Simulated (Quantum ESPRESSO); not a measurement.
# GaGe3 (Fm-3m) in Quantum ESPRESSO: further runs, part 2 of 2

Quantum ESPRESSO 7.5. The steps go on from the part before.

## Step 3: Single point, LDA, 18.26 Å³/atom

Input file pw.in:

```
&CONTROL
  calculation = 'scf'
  prefix = 'pwscf'
  outdir = './tmp'
  pseudo_dir = './pseudo'
  tprnfor = .true.
  tstress = .true.
  disk_io = 'nowf'
/
&SYSTEM
  ibrav = 0
  nat = 4
  ntyp = 2
  ecutwfc = 56
  ecutrho = 448
  nbnd = 41
  occupations = 'smearing'
  smearing = 'fd'
  degauss = 0.00367493
/
&ELECTRONS
  conv_thr = 8d-10
  electron_maxstep = 120
  mixing_beta = 0.5
/
ATOMIC_SPECIES
Ge    72.6300 ge_lda_v1.4.uspp.F.UPF
Ga    69.7230 ga_lda_v1.4.uspp.F.UPF
CELL_PARAMETERS angstrom
   0.0000000000    3.3180217411    3.3180217411
   3.3180217411    0.0000000000    3.3180217411
   3.3180217411    3.3180217411    0.0000000000
ATOMIC_POSITIONS crystal
Ge     0.5000000000    0.5000000000    0.5000000000
Ge     0.7500000000    0.7500000000    0.7500000000
Ge     0.2500000000    0.2500000000    0.2500000000
Ga     0.0000000000    0.0000000000    0.0000000000
K_POINTS automatic
7 7 7 0 0 0
```

Potentials or basis: GBRV 1.5 LDA.

Started as:

```sh
$ OMP_NUM_THREADS=1 mpirun -n 2 pw.x -nk 2 -in pw.in > pw.out
```

pw.out:

```text
This program is part of the open-source Quantum ESPRESSO suite
     for quantum simulation of materials; please cite
[... 6 lines left out ...]
     using ibrav=0 with symmetry is DISCOURAGED, use correct ibrav instead

     K-points division:     npool     =       2
     Subspace diagonalization in iterative solution of the eigenvalue problem:
     a serial algorithm will be used

     G-vector sticks info
     --------------------
     sticks:   dense  smooth     PW     G-vecs:    dense   smooth      PW
     Sum        2419    1213    361                79063    27941    4477

     Using Slab Decomposition

     bravais-lattice index     =            0
     lattice parameter (alat)  =       8.8673  a.u.
     unit-cell volume          =     493.0197 (a.u.)^3
     number of atoms/cell      =            4
     number of atomic types    =            2
     number of electrons       =        61.00
     number of Kohn-Sham states=           41
     kinetic-energy cutoff     =      56.0000  Ry
     charge density cutoff     =     448.0000  Ry
     scf convergence threshold =      8.0E-10
     mixing beta               =       0.5000
     number of iterations used =            8  plain     mixing
     Exchange-correlation=  SLA  PZ   NOGX NOGC
                           (   1   1   0   0   0   0   0)

     celldm(1)=   8.867335  celldm(2)=   0.000000  celldm(3)=   0.000000
     celldm(4)=   0.000000  celldm(5)=   0.000000  celldm(6)=   0.000000

     crystal axes: (cart. coord. in units of alat)
               a(1) = (   0.000000   0.707107   0.707107 )
               a(2) = (   0.707107   0.000000   0.707107 )
               a(3) = (   0.707107   0.707107   0.000000 )

     reciprocal axes: (cart. coord. in units 2 pi/alat)
               b(1) = ( -0.707107  0.707107  0.707107 )
               b(2) = (  0.707107 -0.707107  0.707107 )
               b(3) = (  0.707107  0.707107 -0.707107 )

     PseudoPot. # 1 for Ge read from file:
     ge_lda_v1.4.uspp.F.UPF
     Pseudo is Ultrasoft + core correction, Zval = 14.0
     Generated by new atomic code, or converted to UPF format
     Using radial grid of  873 points,  6 beta functions with:
                l(1) =   0
                l(2) =   0
                l(3) =   1
                l(4) =   1
                l(5) =   2
                l(6) =   2
[... 52 lines left out ...]
        k(   20) = (   0.0000000  -0.4040610   0.6060915), wk =   0.1399417

     Dense  grid:    79063 G-vectors     FFT dimensions: (  60,  60,  60)

     Smooth grid:    27941 G-vectors     FFT dimensions: (  45,  45,  45)

     Check: negative core charge=   -0.000001

     Initial potential from superposition of free atoms

     starting charge      59.9979, renormalised to      61.0000
     Starting wfcs are   39 randomized atomic wfcs +    2 random wfcs

     Self-consistent Calculation

     iteration #  1     ecut=    56.00 Ry     beta= 0.50
     Davidson diagonalization with overlap
     ethr =  1.00E-02,  avg # of iterations =  4.8

     total energy              =   -1053.94055260 Ry
     estimated scf accuracy    <       0.78565898 Ry
[... 50 lines left out ...]
     iteration #  9     ecut=    56.00 Ry     beta= 0.50
     Davidson diagonalization with overlap
     ethr =  6.31E-12,  avg # of iterations =  2.5

     End of self-consistent calculation

          k = 0.0000 0.0000 0.0000 (  3479 PWs)   bands (ev):

   -82.8701 -82.8701 -82.8701 -13.6445 -13.6445 -13.6372 -13.6372 -13.6372
   -13.6119 -13.6119 -13.6119 -13.5625 -13.5625 -13.5545 -13.5545 -13.5398
   -13.5398 -13.5398  -3.6973  -3.6973  -3.6973  -3.6667  -3.6667  -1.8613
     5.3767   6.5381   9.4494   9.4494   9.4494   9.7290   9.7290   9.7290
    10.1628  11.3421  11.3421  11.3421  15.9600  15.9600  21.3503  21.3503
    21.3503
[... 129 lines left out ...]
   -82.8701 -82.8701 -82.8701 -13.6578 -13.6555 -13.6314 -13.6282 -13.6133
   -13.6019 -13.6001 -13.5881 -13.5824 -13.5781 -13.5660 -13.5657 -13.5604
   -13.5282 -13.5270  -3.7158  -3.6854  -3.6826  -3.6823  -3.6648   1.3741
     1.7548   3.0667   4.8066   6.1871   7.5193  12.5661  13.1424  13.6659
    14.3585  15.3520  15.8807  16.6892  17.2024  18.0089  18.7494  19.6994
    20.2769

          k = 0.4041 0.2020 0.0000 (  3491 PWs)   bands (ev):

   -82.8701 -82.8701 -82.8701 -13.6541 -13.6521 -13.6352 -13.6263 -13.6245
   -13.6025 -13.5990 -13.5921 -13.5879 -13.5688 -13.5674 -13.5580 -13.5492
   -13.5372 -13.5315  -3.7070  -3.6929  -3.6885  -3.6741  -3.6664  -0.4972
     3.3984   3.9422   5.6151   7.9788   8.4218   9.4965  11.8462  12.5485
    12.5873  14.2583  15.0081  15.9486  16.4712  18.0334  18.7618  19.3505
    22.4364
[... 21 lines left out ...]
   -82.8701 -82.8701 -82.8701 -13.6554 -13.6472 -13.6433 -13.6219 -13.6121
   -13.6049 -13.6032 -13.5922 -13.5792 -13.5779 -13.5709 -13.5653 -13.5469
   -13.5386 -13.5251  -3.7052  -3.6977  -3.6829  -3.6782  -3.6675   1.5168
     1.9141   2.4950   4.0894   7.9860   9.8821   9.9993  10.5496  13.7658
    14.4748  14.5751  16.2028  16.6591  17.8017  18.0506  18.3679  22.0001
    22.4120

     the Fermi energy is    11.0655 ev

!    total energy              =   -1054.16733794 Ry
     estimated scf accuracy    <          1.9E-10 Ry
     smearing contrib. (-TS)   =      -0.00062620 Ry
     internal energy E=F+TS    =   -1054.16671175 Ry

     The total energy is F=E-TS. E is the sum of the following terms:
     one-electron contribution =    -679.66585920 Ry
     hartree contribution      =     390.37851491 Ry
     xc contribution           =    -219.44406006 Ry
     ewald contribution        =    -545.43530739 Ry

     convergence has been achieved in   9 iterations

     Forces acting on atoms (cartesian axes, Ry/au):

     atom    1 type  1   force =     0.00000000    0.00000000    0.00000000
     atom    2 type  1   force =     0.00000000    0.00000000    0.00000000
     atom    3 type  1   force =     0.00000000    0.00000000    0.00000000
     atom    4 type  2   force =     0.00000000    0.00000000   -0.00000000

     Total force =     0.000000     Total SCF correction =     0.000000

     Computing stress (Cartesian axis) and pressure

          total   stress  (Ry/bohr**3)                   (kbar)     P=      -17.81
  -0.00012106   0.00000000   0.00000000          -17.81        0.00        0.00
   0.00000000  -0.00012106  -0.00000000            0.00      -17.81       -0.00
  -0.00000000  -0.00000000  -0.00012106           -0.00       -0.00      -17.81

=------------------------------------------------------------------------------=
   JOB DONE.
=------------------------------------------------------------------------------=
```

Run time: 30 s. Hardware: 2 MPI ranks of Arm Neoverse V2, shared host; peak memory 0.44 GiB.

What came out:

```yaml
Free_energy: -14342.6773 eV
Pressure: -1.8 GPa
Band_gap_on_the_k_mesh: none (metal or under the smearing width)
```

## Step 4: Single point, LDA, 18.65 Å³/atom

Changes to pw.in since step 3:

```diff
@@ -29,5 +29,5 @@
 CELL_PARAMETERS angstrom
-   0.0000000000    3.3180217411    3.3180217411
-   3.3180217411    0.0000000000    3.3180217411
-   3.3180217411    3.3180217411    0.0000000000
+   0.0000000000    3.3413888613    3.3413888613
+   3.3413888613    0.0000000000    3.3413888613
+   3.3413888613    3.3413888613    0.0000000000
 ATOMIC_POSITIONS crystal
```

Started as:

```sh
$ OMP_NUM_THREADS=1 mpirun -n 2 pw.x -nk 2 -in pw.in > pw.out
```

Run time: 30 s. Hardware: 2 MPI ranks of Arm Neoverse V2, shared host; peak memory 0.44 GiB.

The run converged. Its results:

* Free energy: -14342.6533 eV
* Pressure: -3.2 GPa
* Band gap on the k mesh: none (metal or under the smearing width)

## Step 5: Single point, LDA, 19.04 Å³/atom

Changes to pw.in since step 4:

```diff
@@ -29,5 +29,5 @@
 CELL_PARAMETERS angstrom
-   0.0000000000    3.3413888613    3.3413888613
-   3.3413888613    0.0000000000    3.3413888613
-   3.3413888613    3.3413888613    0.0000000000
+   0.0000000000    3.3644336506    3.3644336506
+   3.3644336506    0.0000000000    3.3644336506
+   3.3644336506    3.3644336506    0.0000000000
 ATOMIC_POSITIONS crystal
```

Started as:

```sh
$ OMP_NUM_THREADS=1 mpirun -n 2 pw.x -nk 2 -in pw.in > pw.out
```

Wall time 31 s (2 MPI ranks of Arm Neoverse V2, shared host); peak memory 0.46 GiB.

The run converged. Its results:

```
Free energy            : -14342.6165 eV
Pressure               : -4.4 GPa
Band gap on the k mesh : none (metal or under the smearing width)
```

## Step 6: Single point, LDA, 19.43 Å³/atom

Changes to pw.in since step 5:

```diff
@@ -29,5 +29,5 @@
 CELL_PARAMETERS angstrom
-   0.0000000000    3.3644336506    3.3644336506
-   3.3644336506    0.0000000000    3.3644336506
-   3.3644336506    3.3644336506    0.0000000000
+   0.0000000000    3.3871670000    3.3871670000
+   3.3871670000    0.0000000000    3.3871670000
+   3.3871670000    3.3871670000    0.0000000000
 ATOMIC_POSITIONS crystal
```

Potentials or basis: GBRV 1.5 LDA.

Started as:

```sh
$ OMP_NUM_THREADS=1 mpirun -n 2 pw.x -nk 2 -in pw.in > pw.out
```

Wall time 31 s (2 MPI ranks of Arm Neoverse V2, shared host); peak memory 0.48 GiB.

The run converged. Its results:

```
Free energy            : -14342.5685 eV
Pressure               : -5.5 GPa
Band gap on the k mesh : none (metal or under the smearing width)
```

## Step 7: Single point, LDA, 19.82 Å³/atom

Changes to pw.in since step 6:

```diff
@@ -29,5 +29,5 @@
 CELL_PARAMETERS angstrom
-   0.0000000000    3.3871670000    3.3871670000
-   3.3871670000    0.0000000000    3.3871670000
-   3.3871670000    3.3871670000    0.0000000000
+   0.0000000000    3.4095992233    3.4095992233
+   3.4095992233    0.0000000000    3.4095992233
+   3.4095992233    3.4095992233    0.0000000000
 ATOMIC_POSITIONS crystal
```

Started as:

```sh
$ OMP_NUM_THREADS=1 mpirun -n 2 pw.x -nk 2 -in pw.in > pw.out
```

Run time: 31 s. Hardware: 2 MPI ranks of Arm Neoverse V2, shared host; peak memory 0.48 GiB.

Results (log left out):

```yaml
Free_energy: -14342.5105 eV
Pressure: -6.5 GPa
Band_gap_on_the_k_mesh: none (metal or under the smearing width)
```

## Step 8: Single point, LDA, 20.21 Å³/atom

Changes to pw.in since step 7:

```diff
@@ -29,5 +29,5 @@
 CELL_PARAMETERS angstrom
-   0.0000000000    3.4095992233    3.4095992233
-   3.4095992233    0.0000000000    3.4095992233
-   3.4095992233    3.4095992233    0.0000000000
+   0.0000000000    3.4317400984    3.4317400984
+   3.4317400984    0.0000000000    3.4317400984
+   3.4317400984    3.4317400984    0.0000000000
 ATOMIC_POSITIONS crystal
```

Started as:

```sh
$ OMP_NUM_THREADS=1 mpirun -n 2 pw.x -nk 2 -in pw.in > pw.out
```

It took 32 s on 2 MPI ranks of Arm Neoverse V2, shared host; peak memory 0.48 GiB.

It converged, with:

- Free energy: -14342.4437 eV
- Pressure: -7.3 GPa
- Band gap on the k mesh: none (metal or under the smearing width)

## Step 9: Single point, LDA, 20.60 Å³/atom

Changes to pw.in since step 8:

```diff
@@ -29,5 +29,5 @@
 CELL_PARAMETERS angstrom
-   0.0000000000    3.4317400984    3.4317400984
-   3.4317400984    0.0000000000    3.4317400984
-   3.4317400984    3.4317400984    0.0000000000
+   0.0000000000    3.4535989049    3.4535989049
+   3.4535989049    0.0000000000    3.4535989049
+   3.4535989049    3.4535989049    0.0000000000
 ATOMIC_POSITIONS crystal
```

Potentials or basis: GBRV 1.5 LDA.

Started as:

```sh
$ OMP_NUM_THREADS=1 mpirun -n 2 pw.x -nk 2 -in pw.in > pw.out
```

It took 33 s on 2 MPI ranks of Arm Neoverse V2, shared host; peak memory 0.48 GiB.

The run converged. Its results:

```yaml
Free_energy: -14342.3693 eV
Pressure: -8.0 GPa
Band_gap_on_the_k_mesh: none (metal or under the smearing width)
```

## Step 10: Equation of state, LDA

Potentials or basis: GBRV 1.5 LDA.

This step only gathers the single runs of the series.

What came out:

- Equilibrium volume: 17.84 Å³/atom (rough: see the caveat)
- Bulk modulus: 79 GPa (rough)

Energy against volume, from the lowest point:
| volume (Å³/atom) | energy (meV/atom) |
| --- | --- |
| 18.264 | 0.00 |
| 18.653 | 5.99 |
| 19.042 | 15.20 |
| 19.430 | 27.21 |
| 19.819 | 41.71 |
| 20.208 | 58.41 |
| 20.596 | 77.00 |

Caveat: the minimum lies near or beyond the end of the volumes run.
